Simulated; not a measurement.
# CH₆ClFGeSi: a spread of methods and bases

Aim: run CH₆ClFGeSi under a spread of inputs, and see what each costs and gives.

Program: an electronic-structure code, Gaussian basis. Level of theory: the settings change from run to run. These are calculated values, not measurements.

## (1) The relaxed structure

An earlier PBE0-D4 in a triple-zeta def2 set relaxation fixed the geometry.

SMILES `C[Si](F)(Cl)[GeH3]`, 11 atoms, charge 0, spin multiplicity 1.

Atoms are counted from 1 here; the program's logs count them from 0.

Bond lengths: C1–Si2 1.850 Å, C1–H6 1.093 Å, C1–H7 1.093 Å, C1–H8 1.092 Å, Si2–F3 1.600 Å, Si2–Cl4 2.056 Å, Si2–Ge5 2.379 Å, Ge5–H9 1.538 Å, Ge5–H10 1.535 Å, Ge5–H11 1.537 Å. Angles: Si2–C1–H6 110.4°, Si2–C1–H7 110.2°, Si2–C1–H8 110.5°, H6–C1–H7 108.7°, H6–C1–H8 108.6°, H7–C1–H8 108.5°, C1–Si2–F3 108.4°, C1–Si2–Cl4 109.0°, C1–Si2–Ge5 115.7°, F3–Si2–Cl4 106.7°, F3–Si2–Ge5 108.4°, Cl4–Si2–Ge5 108.3°, Si2–Ge5–H9 110.5°, Si2–Ge5–H10 110.3°, Si2–Ge5–H11 109.4°, H9–Ge5–H10 109.1°, H9–Ge5–H11 108.5°, H10–Ge5–H11 109.1°.

## (2) PBE-QIDH/cc-pVDZ

Options: density fitting with def2-universal-jkfit.

The input, in.yaml:

```yaml
crystal:
  periodic: [false, false, false]
  atoms:
    - {symbol: C, position_ang: [-0.800852, -1.260505, 0.968664]}
    - {symbol: Si, position_ang: [0.556586, -0.551568, -0.068398]}
    - {symbol: F, position_ang: [1.927612, -0.663342, 0.749201]}
    - {symbol: Cl, position_ang: [0.778743, -1.703356, -1.757241]}
    - {symbol: Ge, position_ang: [0.264674, 1.711144, -0.741208]}
    - {symbol: H, position_ang: [-0.909964, -0.690192, 1.894492]}
    - {symbol: H, position_ang: [-0.577696, -2.299752, 1.221889]}
    - {symbol: H, position_ang: [-1.749552, -1.231684, 0.428197]}
    - {symbol: H, position_ang: [0.149271, 2.627118, 0.488926]}
    - {symbol: H, position_ang: [1.452909, 2.168163, -1.598141]}
    - {symbol: H, position_ang: [-1.026431, 1.836876, -1.565683]}
basis:
  gaussian: {orbitals: cc-pVDZ, fitting: {mean_field: def2-universal-jkfit}}
hamiltonian: {xc: {name: PBE-QIDH}}
output: {forces: true}
```

Launch:

```
$ dft run in.yaml --threads 4 --pin off --events-out ev --progress --plain --max-ram 11315MiB
```

The log of the run:

```text
Functional definition: PBE-QIDH
  name "PBE-QIDH"
  cite "Brémond, Sancho-García, Pérez-Jiménez & Adamo, J. Chem. Phys. 141, 031101 (2014) doi:10.1063/1.4890314"
  cite "Perdew, Burke & Ernzerhof, Phys. Rev. Lett. 77, 3865 (1996) doi:10.1103/PhysRevLett.77.3865"
  parameter a = 3^(-1/3)
  parameter c = 1/3
  exchange = (1 - a)*pbe_x + a*exact_x
  correlation = (1 - c)*pbe_c + c*(mp2_os + mp2_ss)
782 factors; integrals over basis functions are off by at most 3.5e-1 eV
mean field evaluation 1: about -80727.8192 eV, gradient 3.5e1 eV
mean field evaluation 2: about -80727.8178 eV, gradient 3.5e1 eV
mean field evaluation 4: about -80730.4517 eV, gradient 3.0e0 eV
mean field evaluation 8: about -80730.4733 eV, gradient 3.6e-2 eV
mean field evaluation 16: about -80730.4734 eV, gradient 7.0e-6 eV
mean field -80730.47335414 eV, -2966.7901746843 hartree, gradient 7.0e-6 eV, S^2 0.000000; 0 other end points of the search recorded, 0 dependent functions left out
21 core orbitals not correlated: weight in the atoms' cores, before any rotation towards them, 1.000 or more for the frozen orbitals, at most 0.000 for the correlated occupied ones
reference -80730.47336695 eV, -2966.7901751552 hartree; 21, 21 occupied and 79, 79 virtual orbitals, 782 factors
second order -20.92416155 eV of doubles, -0.00000000 eV of singles
the calculation of the forces begins
Total energy: -80737.44808747 eV, -2967.0464914066 hartree
Atom 0 at    -0.800852    -1.260505     0.968664 Å, force     0.009008    -0.008012    -0.021618 eV/Å
Atom 1 at     0.556586    -0.551568    -0.068398 Å, force    -1.326278     0.449133    -0.595270 eV/Å
Atom 2 at     1.927612    -0.663342     0.749201 Å, force     1.393267    -0.118915     0.819035 eV/Å
Atom 3 at     0.778743    -1.703356    -1.757241 Å, force     0.035043    -0.212791    -0.297629 eV/Å
Atom 4 at     0.264674     1.711144    -0.741208 Å, force    -0.012761     0.066499    -0.021830 eV/Å
Atom 5 at    -0.909964    -0.690192     1.894492 Å, force    -0.008211     0.095065     0.140078 eV/Å
Atom 6 at    -0.577696    -2.299752     1.221889 Å, force     0.040612    -0.165431     0.038075 eV/Å
Atom 7 at    -1.749552    -1.231684     0.428197 Å, force    -0.148731     0.007814    -0.091437 eV/Å
Atom 8 at     0.149271     2.627118     0.488926 Å, force     0.008945    -0.062958    -0.071313 eV/Å
Atom 9 at     1.452909     2.168163    -1.598141 Å, force    -0.066838    -0.035822     0.052973 eV/Å
Atom 10 at    -1.026431     1.836876    -1.565683 Å, force     0.075944    -0.014581     0.048935 eV/Å
Dipole moment:    -0.386920     0.116726     0.198279 e Å
```

Run time: 5 s. Hardware: 4 threads of Intel Xeon Platinum 8259CL at 2.50GHz, shared host.

Largest force 1.621 eV/Å, dipole 2.16 D.

## (3) B2PLYP/cc-pVTZ

Set apart from the defaults: a point charge of 1.00 e beside it, the search for lower states set to full.

in.yaml: that of step 2 with these lines changed.

```diff
@@ -15,4 +15,4 @@
 basis:
-  gaussian: {orbitals: cc-pVDZ, fitting: {mean_field: def2-universal-jkfit}}
-hamiltonian: {xc: {name: PBE-QIDH}}
-output: {forces: true}
+  gaussian: {orbitals: cc-pVTZ, point_charges: [{charge: 1.00, position_ang: [6.575, -0.061, 0.790]}]}
+hamiltonian: {xc: {name: B2PLYP}}
+scf: {lower_state_search: full}
```

Launched as before.

The log of the run:

```text
Functional definition: B2PLYP
  name "B2PLYP"
  cite "Grimme, J. Chem. Phys. 124, 034108 (2006) doi:10.1063/1.2148954"
  cite "Becke, Phys. Rev. A 38, 3098 (1988) doi:10.1103/PhysRevA.38.3098"
  cite "Lee, Yang & Parr, Phys. Rev. B 37, 785 (1988) doi:10.1103/PhysRevB.37.785"
  parameter a = 0.53
  parameter c = 0.27
  exchange = (1 - a)*b88_x + a*exact_x
  correlation = (1 - c)*lyp_c + c*(mp2_os + mp2_ss)
1494 factors; integrals over basis functions are off by at most 1.0e-3 eV
mean field evaluation 1: about -80745.1038 eV, gradient 4.7e1 eV
mean field evaluation 2: about -80745.2192 eV, gradient 4.7e1 eV
mean field evaluation 4: about -80749.2963 eV, gradient 4.7e0 eV
mean field evaluation 8: about -80749.3352 eV, gradient 3.0e-1 eV
mean field evaluation 16: about -80749.3354 eV, gradient 5.3e-5 eV
mean field -80749.33543220 eV, -2967.4833432679 hartree, gradient 5.5e-6 eV, S^2 0.000000; 0 other end points of the search recorded, 0 dependent functions left out
21 core orbitals not correlated: weight in the atoms' cores, before any rotation towards them, 1.000 or more for the frozen orbitals, at most 0.000 for the correlated occupied ones
reference -80749.33562234 eV, -2967.4833502554 hartree; 21, 21 occupied and 213, 213 virtual orbitals, 1494 factors
second order -30.95014236 eV of doubles, -0.00000000 eV of singles
Total energy: -80757.69216078 eV, -2967.7904473787 hartree
```

Wall time 7.5 s (4 threads of Intel Xeon Platinum 8259CL at 2.50GHz, shared host); peak memory 0.76 GiB.

## (4) revPBE/def2-SVPD

Options: charge -1, multiplicity 2, atoms shaken by 0.08 Å.

The input, in.yaml:

```yaml
crystal:
  periodic: [false, false, false]
  atoms:
    - {symbol: C, position_ang: [-0.708001, -1.214085, 0.971473]}
    - {symbol: Si, position_ang: [0.670447, -0.540146, 0.029629]}
    - {symbol: F, position_ang: [1.889426, -0.545718, 0.634660]}
    - {symbol: Cl, position_ang: [0.664847, -1.713466, -1.686577]}
    - {symbol: Ge, position_ang: [0.180893, 1.741570, -0.622442]}
    - {symbol: H, position_ang: [-0.895618, -0.722015, 1.910153]}
    - {symbol: H, position_ang: [-0.632652, -2.311150, 1.124774]}
    - {symbol: H, position_ang: [-1.705739, -1.275026, 0.459934]}
    - {symbol: H, position_ang: [0.099263, 2.587628, 0.437343]}
    - {symbol: H, position_ang: [1.406393, 2.134820, -1.745315]}
    - {symbol: H, position_ang: [-0.962925, 1.881608, -1.634088]}
basis:
  gaussian: {orbitals: def2-SVPD}
total_charge: -1
magnetization: {spin_polarized: true, initial_magnetization: 1}
hamiltonian: {xc: {name: revPBE}}
output: {forces: true}
```

Launched as before.

The log of the run:

```text
Functional definition: revPBE
  name "revPBE"
  cite "Zhang & Yang, Phys. Rev. Lett. 80, 890 (1998) doi:10.1103/PhysRevLett.80.890"
  cite "Perdew, Burke & Ernzerhof, Phys. Rev. Lett. 77, 3865 (1996) doi:10.1103/PhysRevLett.77.3865"
  parameter kappa = 1.245
  parameter beta = 0.06672455060314922
  exchange = pbe_x(kappa = kappa, mu = beta*pi^2/3)
  correlation = pbe_c(beta = beta)
1651 factors; their error is unknown
mean field evaluation 1: about -80737.2815 eV, gradient 3.5e1 eV
mean field evaluation 2: about -80729.2295 eV, gradient 4.8e1 eV
mean field evaluation 4: about -80743.9831 eV, gradient 3.2e0 eV
mean field evaluation 8: about -80744.0381 eV, gradient 1.6e-1 eV
mean field evaluation 16: about -80743.9857 eV, gradient 4.2e-3 eV
mean field evaluation 32: about -80743.1938 eV, gradient 4.8e0 eV
mean field -80743.98574463 eV, -2967.2867458757 hartree, gradient 8.7e-6 eV, S^2 0.750375; 9 other end points of the search recorded, 0 dependent functions left out
the calculation of the forces begins
reference -80743.98581129 eV, -2967.2867483256 hartree; 43, 42 occupied and 137, 138 virtual orbitals, 1651 factors
Total energy: -80743.98581129 eV, -2967.2867483256 hartree
Atom 0 at    -0.708001    -1.214085     0.971473 Å, force    -1.878038    -1.911836     0.108133 eV/Å
Atom 1 at     0.670447    -0.540146     0.029629 Å, force   -17.216335     2.017213    -8.758131 eV/Å
Atom 2 at     1.889426    -0.545718     0.634660 Å, force    17.839972    -0.597760     8.761845 eV/Å
Atom 3 at     0.664847    -1.713466    -1.686577 Å, force     0.268936    -0.588031    -0.970370 eV/Å
Atom 4 at     0.180893     1.741570    -0.622442 Å, force     1.636815    -2.843296    -4.700994 eV/Å
Atom 5 at    -0.895618    -0.722015     1.910153 Å, force    -0.019834     0.460124     1.004457 eV/Å
Atom 6 at    -0.632652    -2.311150     1.124774 Å, force     0.614596    -0.298019     0.504807 eV/Å
Atom 7 at    -1.705739    -1.275026     0.459934 Å, force     0.258680     0.791372    -0.389275 eV/Å
Atom 8 at     0.099263     2.587628     0.437343 Å, force    -0.242855     3.041634     3.458935 eV/Å
Atom 9 at     1.406393     2.134820    -1.745315 Å, force    -0.534453    -0.046024     0.991012 eV/Å
Atom 10 at    -0.962925     1.881608    -1.634088 Å, force    -0.727483    -0.025377    -0.010420 eV/Å
Dipole moment:     0.169864    -0.409689     0.072269 e Å
```

Wall time 11 s (4 threads of Intel Xeon Platinum 8259CL at 2.50GHz, shared host).

Largest force 19.884 eV/Å, ⟨S²⟩ 0.750.

## (5) rPW86-PBE/aug-cc-pVDZ

Options: charge -1, multiplicity 2, restricted open-shell orbitals.

The input, in.yaml:

```yaml
crystal:
  periodic: [false, false, false]
  atoms:
    - {symbol: C, position_ang: [-0.800852, -1.260505, 0.968664]}
    - {symbol: Si, position_ang: [0.556586, -0.551568, -0.068398]}
    - {symbol: F, position_ang: [1.927612, -0.663342, 0.749201]}
    - {symbol: Cl, position_ang: [0.778743, -1.703356, -1.757241]}
    - {symbol: Ge, position_ang: [0.264674, 1.711144, -0.741208]}
    - {symbol: H, position_ang: [-0.909964, -0.690192, 1.894492]}
    - {symbol: H, position_ang: [-0.577696, -2.299752, 1.221889]}
    - {symbol: H, position_ang: [-1.749552, -1.231684, 0.428197]}
    - {symbol: H, position_ang: [0.149271, 2.627118, 0.488926]}
    - {symbol: H, position_ang: [1.452909, 2.168163, -1.598141]}
    - {symbol: H, position_ang: [-1.026431, 1.836876, -1.565683]}
basis:
  gaussian: {orbitals: aug-cc-pVDZ}
total_charge: -1
magnetization: {spin_polarized: false, initial_magnetization: 1}
hamiltonian: {xc: {name: rPW86-PBE}}
```

Launched as before.

The log of the run:

```text
Functional definition: rPW86-PBE
  name "rPW86-PBE"
  cite "Murray, Lee & Langreth, J. Chem. Theory Comput. 5, 2754 (2009) doi:10.1021/ct900365q"
  cite "Perdew, Burke & Ernzerhof, Phys. Rev. Lett. 77, 3865 (1996) doi:10.1103/PhysRevLett.77.3865"
  parent pbe
  exchange = rpw86_x
  correlation = pbe_c
1907 factors; their error is unknown
mean field evaluation 1: about -80810.9509 eV, gradient 5.8e1 eV
mean field evaluation 2: about -80795.6914 eV, gradient 8.6e1 eV
mean field evaluation 4: about -80820.0691 eV, gradient 9.8e0 eV
mean field evaluation 8: about -80820.4796 eV, gradient 2.8e-1 eV
mean field evaluation 16: about -80820.4057 eV, gradient 2.3e-3 eV
mean field evaluation 32: about -80820.4057 eV, gradient 1.6e-5 eV
mean field evaluation 64: about -80820.0894 eV, gradient 9.2e-2 eV
mean field -80820.40574037 eV, -2970.0951289201 hartree, gradient 1.6e-5 eV, S^2 0.750000; 12 other end points of the search recorded, 0 dependent functions left out
reference -80820.40585064 eV, -2970.0951329724 hartree; 43, 42 occupied and 147, 148 virtual orbitals, 1907 factors
Total energy: -80820.40585064 eV, -2970.0951329724 hartree
```

Wall time 35 s (4 threads of Intel Xeon Platinum 8259CL at 2.50GHz, shared host); peak memory 0.67 GiB.

## (6) PBEsol/cc-pVDZ

Options: multiplicity 3.

in.yaml: that of step 5 with these lines changed.

```diff
@@ -15,5 +15,5 @@
 basis:
-  gaussian: {orbitals: aug-cc-pVDZ}
-total_charge: -1
-magnetization: {spin_polarized: false, initial_magnetization: 1}
-hamiltonian: {xc: {name: rPW86-PBE}}
+  gaussian: {orbitals: cc-pVDZ}
+magnetization: {spin_polarized: true, initial_magnetization: 2}
+hamiltonian: {xc: {name: PBEsol}}
+output: {forces: true}
```

Launched as before.

The log of the run:

```text
Functional definition: PBEsol
  name "PBEsol"
  cite "Perdew et al., Phys. Rev. Lett. 100, 136406 (2008) doi:10.1103/PhysRevLett.100.136406"
  cite "Perdew, Burke & Ernzerhof, Phys. Rev. Lett. 77, 3865 (1996) doi:10.1103/PhysRevLett.77.3865"
  parent pbesol
  exchange = pbesol_x
  correlation = pbesol_c
1541 factors; their error is unknown
mean field evaluation 1: about -80648.0659 eV, gradient 4.3e1 eV
mean field evaluation 2: about -80624.1106 eV, gradient 7.5e1 eV
mean field evaluation 4: about -80656.7965 eV, gradient 1.3e1 eV
mean field evaluation 8: about -80657.7170 eV, gradient 3.6e-1 eV
mean field evaluation 16: about -80657.6693 eV, gradient 3.5e-3 eV
mean field evaluation 32: about -80657.6693 eV, gradient 2.4e-6 eV
mean field evaluation 64: about -80655.7230 eV, gradient 3.9e0 eV
mean field -80657.66928472 eV, -2964.1146744815 hartree, gradient 2.4e-6 eV, S^2 2.001904; 8 other end points of the search recorded, 0 dependent functions left out
the calculation of the forces begins
reference -80657.66932909 eV, -2964.1146761120 hartree; 43, 41 occupied and 78, 80 virtual orbitals, 1541 factors
Total energy: -80657.66932909 eV, -2964.1146761120 hartree
Atom 0 at    -0.800852    -1.260505     0.968664 Å, force    -0.601854     0.394773     0.522157 eV/Å
Atom 1 at     0.556586    -0.551568    -0.068398 Å, force    -2.154656     0.477965    -0.972711 eV/Å
Atom 2 at     1.927612    -0.663342     0.749201 Å, force     2.280515    -0.527103     0.929586 eV/Å
Atom 3 at     0.778743    -1.703356    -1.757241 Å, force     0.770409    -0.796705    -0.941410 eV/Å
Atom 4 at     0.264674     1.711144    -0.741208 Å, force     0.738233     0.351203     0.339762 eV/Å
Atom 5 at    -0.909964    -0.690192     1.894492 Å, force    -0.057140     0.273487     0.573393 eV/Å
Atom 6 at    -0.577696    -2.299752     1.221889 Å, force     0.405144    -0.599310     0.100267 eV/Å
Atom 7 at    -1.749552    -1.231684     0.428197 Å, force    -0.464393    -0.000984    -0.330208 eV/Å
Atom 8 at     0.149271     2.627118     0.488926 Å, force    -0.392601     0.459823     0.588298 eV/Å
Atom 9 at     1.452909     2.168163    -1.598141 Å, force     0.290173    -0.177594    -0.373918 eV/Å
Atom 10 at    -1.026431     1.836876    -1.565683 Å, force    -0.813831     0.144445    -0.435217 eV/Å
Dipole moment:    -0.415307    -0.045336     0.146620 e Å
```

Wall time 8.5 s (4 threads of Intel Xeon Platinum 8259CL at 2.50GHz, shared host).

Largest force 2.518 eV/Å, dipole 2.13 D, ⟨S²⟩ 2.002.

## (7) r2SCAN/def2-mTZVPP

Set apart from the defaults: multiplicity 3, rVV10 dispersion, high accuracy, the search for lower states set to light.

in.yaml: that of step 6 with these lines changed.

```diff
@@ -15,5 +15,6 @@
 basis:
-  gaussian: {orbitals: cc-pVDZ}
+  gaussian: {orbitals: def2-mTZVPP}
 magnetization: {spin_polarized: true, initial_magnetization: 2}
-hamiltonian: {xc: {name: PBEsol}}
-output: {forces: true}
+hamiltonian: {xc: {name: r2SCAN}, dispersion: rvv10}
+accuracy: high
+scf: {lower_state_search: light}
```

Same command.

The log of the run:

```text
Functional definition: r2SCAN+rVV10
  name "r2SCAN+rVV10"
  cite "Furness, Kaplan, Ning, Perdew & Sun, J. Phys. Chem. Lett. 11, 8208 (2020) doi:10.1021/acs.jpclett.0c02405"
  cite "Furness, Kaplan, Ning, Perdew & Sun, J. Phys. Chem. Lett. 11, 9248 (2020) doi:10.1021/acs.jpclett.0c03077"
  cite "Vydrov & Van Voorhis, J. Chem. Phys. 133, 244103 (2010) doi:10.1063/1.3521275"
  cite "Sabatini, Gorni & de Gironcoli, Phys. Rev. B 87, 041108(R) (2013) doi:10.1103/PhysRevB.87.041108"
  cite "Ning et al., Phys. Rev. B 106, 075422 (2022) doi:10.1103/PhysRevB.106.075422"
  parent "r2scan"
  parameter k0 = 0.174
  parameter k1 = 0.065
  parameter a1 = 4.9479
  exchange = r2scan_x(k0 = k0, k1 = k1, a1 = a1)
  correlation = r2scan_c + rvv10(11.95, 0.0093)
3289 factors; integrals over basis functions are off by at most 2.7e-8 eV
mean field evaluation 1: about -80754.3274 eV, gradient 4.5e1 eV
mean field evaluation 2: about -80732.3190 eV, gradient 7.8e1 eV
mean field evaluation 4: about -80762.4414 eV, gradient 7.9e0 eV
mean field evaluation 8: about -80762.7449 eV, gradient 6.1e-1 eV
mean field evaluation 16: about -80762.7476 eV, gradient 6.1e-3 eV
mean field evaluation 32: about -80762.7476 eV, gradient 2.8e-6 eV
mean field evaluation 64: about -80761.0352 eV, gradient 2.7e0 eV
mean field -80762.74760668 eV, -2967.9762315891 hartree, gradient 4.0e-8 eV, S^2 2.005430; 6 other end points of the search recorded, 0 dependent functions left out
reference -80762.74760955 eV, -2967.9762316944 hartree; 43, 41 occupied and 120, 122 virtual orbitals, 3289 factors
Total energy: -80762.74760955 eV, -2967.9762316944 hartree
```

Wall time 72 s (4 threads of Intel Xeon Platinum 8259CL at 2.50GHz, shared host); peak memory 1.1 GiB.

⟨S²⟩ 2.005.

## (8) r2SCANh/def2-SVP

Set apart from the defaults: high accuracy, the search for lower states set to full.

in.yaml: that of step 7 with these lines changed.

```diff
@@ -15,6 +15,6 @@
 basis:
-  gaussian: {orbitals: def2-mTZVPP}
-magnetization: {spin_polarized: true, initial_magnetization: 2}
-hamiltonian: {xc: {name: r2SCAN}, dispersion: rvv10}
+  gaussian: {orbitals: def2-SVP}
+hamiltonian: {xc: {name: r2SCANh}}
 accuracy: high
-scf: {lower_state_search: light}
+scf: {lower_state_search: full}
+output: {forces: true}
```

Same command.

The log of the run:

```text
Functional definition: r2SCANh
  name "r2SCANh"
  cite "Bursch, Neugebauer, Ehlert & Grimme, J. Chem. Phys. 156, 134105 (2022) doi:10.1063/5.0086040"
  cite "Furness, Kaplan, Ning, Perdew & Sun, J. Phys. Chem. Lett. 11, 8208 (2020) doi:10.1021/acs.jpclett.0c02405"
  cite "Furness, Kaplan, Ning, Perdew & Sun, J. Phys. Chem. Lett. 11, 9248 (2020) doi:10.1021/acs.jpclett.0c03077"
  parent r2scan
  parameter a = 0.1
  parameter k0 = 0.174
  parameter k1 = 0.065
  parameter a1 = 4.9479
  exchange = (1 - a)*r2scan_x(k0 = k0, k1 = k1, a1 = a1) + a*exact_x
  correlation = r2scan_c
2720 factors; integrals over basis functions are off by at most 3.7e-8 eV
mean field evaluation 1: about -80747.8685 eV, gradient 5.1e1 eV
mean field evaluation 2: about -80747.9471 eV, gradient 5.1e1 eV
mean field evaluation 4: about -80753.2534 eV, gradient 7.6e0 eV
mean field evaluation 8: about -80753.3629 eV, gradient 5.2e-1 eV
mean field evaluation 16: about -80753.3637 eV, gradient 1.3e-4 eV
mean field -80753.36365149 eV, -2967.6313775966 hartree, gradient 7.9e-8 eV, S^2 0.000000; 0 other end points of the search recorded, 0 dependent functions left out
the calculation of the forces begins
reference -80753.36365226 eV, -2967.6313776249 hartree; 42, 42 occupied and 84, 84 virtual orbitals, 2720 factors
Total energy: -80753.36365226 eV, -2967.6313776249 hartree
Atom 0 at    -0.800852    -1.260505     0.968664 Å, force     0.120298     0.114721    -0.115241 eV/Å
Atom 1 at     0.556586    -0.551568    -0.068398 Å, force    -0.743448     0.333532    -0.286097 eV/Å
Atom 2 at     1.927612    -0.663342     0.749201 Å, force     0.793259    -0.049127     0.472448 eV/Å
Atom 3 at     0.778743    -1.703356    -1.757241 Å, force     0.031112    -0.174427    -0.273317 eV/Å
Atom 4 at     0.264674     1.711144    -0.741208 Å, force     0.002496    -0.074263     0.032938 eV/Å
Atom 5 at    -0.909964    -0.690192     1.894492 Å, force    -0.035927     0.106792     0.209669 eV/Å
Atom 6 at    -0.577696    -2.299752     1.221889 Å, force     0.044627    -0.231143     0.059688 eV/Å
Atom 7 at    -1.749552    -1.231684     0.428197 Å, force    -0.217665    -0.009261    -0.099902 eV/Å
Atom 8 at     0.149271     2.627118     0.488926 Å, force     0.004271    -0.016820    -0.051726 eV/Å
Atom 9 at     1.452909     2.168163    -1.598141 Å, force    -0.047450    -0.009102     0.029047 eV/Å
Atom 10 at    -1.026431     1.836876    -1.565683 Å, force     0.048427     0.009099     0.022492 eV/Å
Dipole moment:    -0.363396     0.088930     0.189814 e Å
```

Run time: 11 s. Hardware: 4 threads of Intel Xeon Platinum 8259CL at 2.50GHz, shared host; peak memory 0.77 GiB.

Largest force 0.925 eV/Å, dipole 2.02 D.

[end of part 1 of 2]
